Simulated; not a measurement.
# CH₈NOScSi: single points with varied inputs

Aim: run CH₈NOScSi under a spread of inputs, and see what each costs and gives.

Method: the settings change from run to run; program: unnamed code, Gaussian basis.

### Step 1. The molecule

An earlier PBE0-D4 in a triple-zeta def2 set relaxation fixed the geometry.

SMILES `[CH3][Sc]([NH2])[O][SiH3]`, 13 atoms, charge 0, spin multiplicity 1.

Atoms are counted from 1 here; the program's logs count them from 0.

Bond lengths: C1–Sc2 2.197 Å, C1–H6 1.098 Å, C1–H7 1.099 Å, C1–H8 1.098 Å, Sc2–N3 1.977 Å, Sc2–O4 1.898 Å, N3–H9 1.014 Å, N3–H10 1.012 Å, O4–Si5 1.626 Å, Si5–H11 1.490 Å, Si5–H12 1.490 Å, Si5–H13 1.490 Å. Angles: Sc2–C1–H6 112.4°, Sc2–C1–H7 111.7°, Sc2–C1–H8 112.7°, H6–C1–H7 106.6°, H6–C1–H8 107.1°, H7–C1–H8 106.0°, C1–Sc2–N3 118.5°, C1–Sc2–O4 120.1°, N3–Sc2–O4 121.4°, Sc2–N3–H9 124.8°, Sc2–N3–H10 127.9°, H9–N3–H10 107.2°, Sc2–O4–Si5 178.4°, O4–Si5–H11 110.6°, O4–Si5–H12 110.8°, O4–Si5–H13 110.8°, H11–Si5–H12 108.3°, H11–Si5–H13 108.2° and more.

### Step 2. SVWN5/def2-SVPD

This run has high accuracy.

File in.yaml:

```yaml
crystal:
  periodic: [false, false, false]
  atoms:
    - {symbol: C, position_ang: [-2.039087, 0.286186, 1.326041]}
    - {symbol: Sc, position_ang: [0.056994, 0.234773, 0.668752]}
    - {symbol: N, position_ang: [1.462512, 0.756749, 1.957533]}
    - {symbol: O, position_ang: [0.489037, -0.318591, -1.094339]}
    - {symbol: Si, position_ang: [0.815706, -0.797960, -2.613367]}
    - {symbol: H, position_ang: [-2.167526, 0.830790, 2.270588]}
    - {symbol: H, position_ang: [-2.437797, -0.724594, 1.490259]}
    - {symbol: H, position_ang: [-2.702448, 0.757873, 0.589657]}
    - {symbol: H, position_ang: [1.291544, 1.058711, 2.909967]}
    - {symbol: H, position_ang: [2.463888, 0.777496, 1.811689]}
    - {symbol: H, position_ang: [0.636946, -2.270824, -2.748226]}
    - {symbol: H, position_ang: [-0.090249, -0.125538, -3.586174]}
    - {symbol: H, position_ang: [2.220481, -0.465082, -2.982390]}
basis:
  gaussian: {orbitals: def2-SVPD}
hamiltonian: {xc: {name: SVWN5}}
accuracy: high
```

Run with:

```console
> dft run in.yaml --threads 2 --pin off --events-out ev --progress --plain --max-ram 32768MiB --backend cpu
```

Log:

```text
Functional definition: SVWN5
  name "SVWN5"
  cite "Dirac, Proc. Camb. Phil. Soc. 26, 376 (1930) doi:10.1017/S0305004100016108"
  cite "Slater, Phys. Rev. 81, 385 (1951) doi:10.1103/PhysRev.81.385"
  cite "Vosko, Wilk & Nusair, Can. J. Phys. 58, 1200 (1980) doi:10.1139/p80-159"
  exchange = slater_x
  correlation = vwn5_c
3884 factors; integrals over basis functions are off by at most 4.1e-9 eV
mean field evaluation 1: about -33128.4986 eV, gradient 1.1e2 eV
mean field evaluation 2: about -32745.2738 eV, gradient 4.2e2 eV
mean field evaluation 4: about -33019.7965 eV, gradient 2.2e2 eV
mean field evaluation 8: about -33155.1687 eV, gradient 1.6e-3 eV
mean field -33155.16867451 eV, -1218.4299754077 hartree, gradient 2.7e-8 eV, S^2 0.000000; 0 other end points of the search recorded, 0 dependent functions left out
reference -33155.16868270 eV, -1218.4299757086 hartree; 32, 32 occupied and 153, 153 virtual orbitals, 3884 factors
Total energy: -33155.16868270 eV, -1218.4299757086 hartree
```

Run time: 11 s. Hardware: 2 threads of AMD EPYC 7R13, shared host; peak memory 0.99 GiB.

### Step 3. revPBE0/def2-SVPD

This run has a point charge of 2.00 e beside it, D4 dispersion.

in.yaml: that of step 2 with these lines changed.

```diff
@@ -17,4 +17,3 @@
 basis:
-  gaussian: {orbitals: def2-SVPD}
-hamiltonian: {xc: {name: SVWN5}}
-accuracy: high
+  gaussian: {orbitals: def2-SVPD, point_charges: [{charge: 2.00, position_ang: [6.094, 0.645, 0.296]}]}
+hamiltonian: {xc: {name: revPBE0}, dispersion: d4}
```

Same command.

Log, cut to the lines that bear on the results:

```text
Functional definition: revPBE0
  name "revPBE0"
  cite "Zhang & Yang, Phys. Rev. Lett. 80, 890 (1998) doi:10.1103/PhysRevLett.80.890"
  cite "Adamo & Barone, J. Chem. Phys. 110, 6158 (1999) doi:10.1063/1.478522"
  cite "Perdew, Burke & Ernzerhof, Phys. Rev. Lett. 77, 3865 (1996) doi:10.1103/PhysRevLett.77.3865"
[...]
1781 factors; their error is unknown
[...]
mean field -33271.15809628 eV, -1222.6925080374 hartree, gradient 5.3e-5 eV, S^2 0.000000; 0 other end points of the search recorded, 0 dependent functions left out
reference -33271.15817580 eV, -1222.6925109597 hartree; 32, 32 occupied and 153, 153 virtual orbitals, 1781 factors
Total energy: -33271.69144783 eV, -1222.7121083451 hartree
```

It took 4.6 s on 2 threads of AMD EPYC 7R13, shared host.

### Step 4. revPBE/pcseg-2

Options: D4 dispersion.

in.yaml: that of step 3 with these lines changed.

```diff
@@ -17,3 +17,4 @@
 basis:
-  gaussian: {orbitals: def2-SVPD, point_charges: [{charge: 2.00, position_ang: [6.094, 0.645, 0.296]}]}
-hamiltonian: {xc: {name: revPBE0}, dispersion: d4}
+  gaussian: {orbitals: pcseg-2}
+hamiltonian: {xc: {name: revPBE}, dispersion: d4}
+output: {forces: true}
```

Run with:

```console
> dft run in.yaml --threads 2 --pin off --events-out ev --progress --plain --max-ram 32768MiB --backend cuda --devices 0, --max-vram 18GiB
```

Log, cut to the lines that bear on the results:

```text
Functional definition: revPBE
  name "revPBE"
  cite "Zhang & Yang, Phys. Rev. Lett. 80, 890 (1998) doi:10.1103/PhysRevLett.80.890"
  cite "Perdew, Burke & Ernzerhof, Phys. Rev. Lett. 77, 3865 (1996) doi:10.1103/PhysRevLett.77.3865"
[...]
1565 factors; their error is unknown
[...]
mean field -33282.73468523 eV, -1223.1179398345 hartree, gradient 2.4e-5 eV, S^2 0.000000; 0 other end points of the search recorded, 0 dependent functions left out
[...]
reference -33282.73477406 eV, -1223.1179430989 hartree; 32, 32 occupied and 260, 260 virtual orbitals, 1565 factors
Total energy: -33283.38785068 eV, -1223.1419432219 hartree
Atom 0 at    -2.039087     0.286186     1.326041 Å, force     0.079539     0.003372    -0.034732 eV/Å
Atom 1 at     0.056994     0.234773     0.668752 Å, force    -0.166795     0.021102     0.091412 eV/Å
[...]
Atom 3 at     0.489037    -0.318591    -1.094339 Å, force    -0.049143     0.081082     0.267832 eV/Å
Atom 4 at     0.815706    -0.797960    -2.613367 Å, force     0.090685    -0.118166    -0.392141 eV/Å
Atom 5 at    -2.167526     0.830790     2.270588 Å, force    -0.017205     0.125348     0.215347 eV/Å
Atom 6 at    -2.437797    -0.724594     1.490259 Å, force    -0.086964    -0.231626     0.033637 eV/Å
Atom 7 at    -2.702448     0.757873     0.589657 Å, force    -0.150124     0.104225    -0.169020 eV/Å
Atom 8 at     1.291544     1.058711     2.909967 Å, force    -0.048359     0.113562     0.354887 eV/Å
Atom 9 at     2.463888     0.777496     1.811689 Å, force     0.370013     0.013237    -0.038421 eV/Å
Atom 10 at     0.636946    -2.270824    -2.748226 Å, force    -0.019742    -0.180782    -0.029921 eV/Å
Atom 11 at    -0.090249    -0.125538    -3.586174 Å, force    -0.105144     0.074511    -0.133022 eV/Å
Atom 12 at     2.220481    -0.465082    -2.982390 Å, force     0.173104     0.033325    -0.063003 eV/Å
Dipole moment:     0.210498     0.108659     0.269622 e Å
```

Run time: 3.7 s. Hardware: 1 × H100 (card shared with other runs) with 2 threads of AMD EPYC 7R13, shared host.

Largest force 0.419 eV/Å, dipole 1.72 D.

### Step 5. BCCD(T)/aug-cc-pVDZ

This run has charge -1, multiplicity 2, restricted open-shell orbitals, 4 DIIS vectors.

in.yaml: that of step 4 with these lines changed.

```diff
@@ -17,4 +17,6 @@
 basis:
-  gaussian: {orbitals: pcseg-2}
-hamiltonian: {xc: {name: revPBE}, dispersion: d4}
-output: {forces: true}
+  gaussian: {orbitals: aug-cc-pVDZ}
+total_charge: -1
+magnetization: {spin_polarized: false, initial_magnetization: 1}
+hamiltonian: {xc: {name: HF}}
+correlation: {method: bccd_t, diis_vectors: 4}
```

The command is unchanged.

Log, cut to the lines that bear on the results:

```text
Functional definition: HF
  name "HF"
  cite "Fock, Z. Phys. 61, 126 (1930) doi:10.1007/BF01340294"
  parent pbe
[...]
2239 factors; integrals over basis functions are off by at most 9.2e-4 eV
[...]
mean field -33216.99212549 eV, -1220.7019453259 hartree, gradient 3.8e-6 eV, S^2 0.750000; 16 other end points of the search recorded, 0 dependent functions left out
[...]
determinant -33216.99212549 eV, -1220.7019453259 hartree, with singles and doubles -33244.26167341 eV, -1221.7040827280 hartree
determinant -33216.71621273 eV, -1220.6918057190 hartree, with singles and doubles -33243.66542513 eV, -1221.6821710077 hartree
determinant -33216.66603670 eV, -1220.6899617838 hartree, with singles and doubles -33243.64549071 eV, -1221.6814384312 hartree
determinant -33216.63118434 eV, -1220.6886809833 hartree, with singles and doubles -33243.60823061 eV, -1221.6800691479 hartree
13 core orbitals not correlated: weight in the atoms' cores, before any rotation towards them, 1.000 or more for the frozen orbitals, at most 0.000 for the correlated occupied ones
reference -33216.99212549 eV, -1220.7019453259 hartree; 20, 19 occupied and 194, 195 virtual orbitals, 2239 factors
second order -25.46900789 eV of doubles, -0.00145846 eV of singles
cycle   1  -27.17932705 eV  change   -6.7e-1 eV  update   9.4e-2
[...]
cycle  15  -27.27151098 eV  change   -2.4e-5 eV  update   4.5e-5
perturbative correction -1.05156793 eV, -0.0386444086 hartree
Total energy: -33245.31520440 eV, -1221.7427992777 hartree
```

It took 39 s on 1 × H100 (card shared with other runs) with 2 threads of AMD EPYC 7R13, shared host; peak host memory 1.6 GiB.

### Step 6. PBE-QIDH/6-31G*

This run has finite nuclei.

in.yaml: that of step 5 with these lines changed.

```diff
@@ -17,6 +17,4 @@
 basis:
-  gaussian: {orbitals: aug-cc-pVDZ}
-total_charge: -1
-magnetization: {spin_polarized: false, initial_magnetization: 1}
-hamiltonian: {xc: {name: HF}}
-correlation: {method: bccd_t, diis_vectors: 4}
+  gaussian: {orbitals: "6-31G*", nuclear_model: gaussian}
+hamiltonian: {xc: {name: PBE-QIDH}}
+output: {forces: true}
```

Run with:

```console
> dft run in.yaml --threads 2 --pin off --events-out ev --progress --plain --max-ram 32768MiB --backend cpu
```

Log, cut to the lines that bear on the results:

```text
Functional definition: PBE-QIDH
  name "PBE-QIDH"
  cite "Brémond, Sancho-García, Pérez-Jiménez & Adamo, J. Chem. Phys. 141, 031101 (2014) doi:10.1063/1.4890314"
  cite "Perdew, Burke & Ernzerhof, Phys. Rev. Lett. 77, 3865 (1996) doi:10.1103/PhysRevLett.77.3865"
[...]
1187 factors; integrals over basis functions are off by at most 9.5e-4 eV
[...]
mean field -33252.83119214 eV, -1222.0190067326 hartree, gradient 4.3e-6 eV, S^2 0.000000; 0 other end points of the search recorded, 0 dependent functions left out
13 core orbitals not correlated: weight in the atoms' cores, before any rotation towards them, 1.000 or more for the frozen orbitals, at most 0.000 for the correlated occupied ones
reference -33252.83121839 eV, -1222.0190076972 hartree; 19, 19 occupied and 84, 84 virtual orbitals, 1187 factors
second order -24.82678432 eV of doubles, -0.00000000 eV of singles
[...]
Atom 3 at     0.489037    -0.318591    -1.094339 Å, force    -0.140672     0.218260     0.678910 eV/Å
Atom 4 at     0.815706    -0.797960    -2.613367 Å, force     0.063759    -0.126781    -0.369725 eV/Å
Atom 5 at    -2.167526     0.830790     2.270588 Å, force    -0.027694    -0.038938    -0.065356 eV/Å
Atom 6 at    -2.437797    -0.724594     1.490259 Å, force     0.009404     0.085289    -0.000062 eV/Å
Atom 7 at    -2.702448     0.757873     0.589657 Å, force     0.030677    -0.025024     0.072342 eV/Å
Atom 8 at     1.291544     1.058711     2.909967 Å, force    -0.002417    -0.006004    -0.022301 eV/Å
Atom 9 at     2.463888     0.777496     1.811689 Å, force    -0.012742    -0.005184    -0.008143 eV/Å
Atom 10 at     0.636946    -2.270824    -2.748226 Å, force     0.026152     0.091597    -0.036802 eV/Å
Atom 11 at    -0.090249    -0.125538    -3.586174 Å, force     0.079519    -0.059812     0.024394 eV/Å
Atom 12 at     2.220481    -0.465082    -2.982390 Å, force    -0.090659    -0.035335    -0.016235 eV/Å
Dipole moment:     0.239307     0.107054     0.256781 e Å
```

Wall time 9.5 s (2 threads of AMD EPYC 7R13, shared host).

Largest force 0.727 eV/Å, dipole 1.76 D.

(Continued in part 2 of 2.)
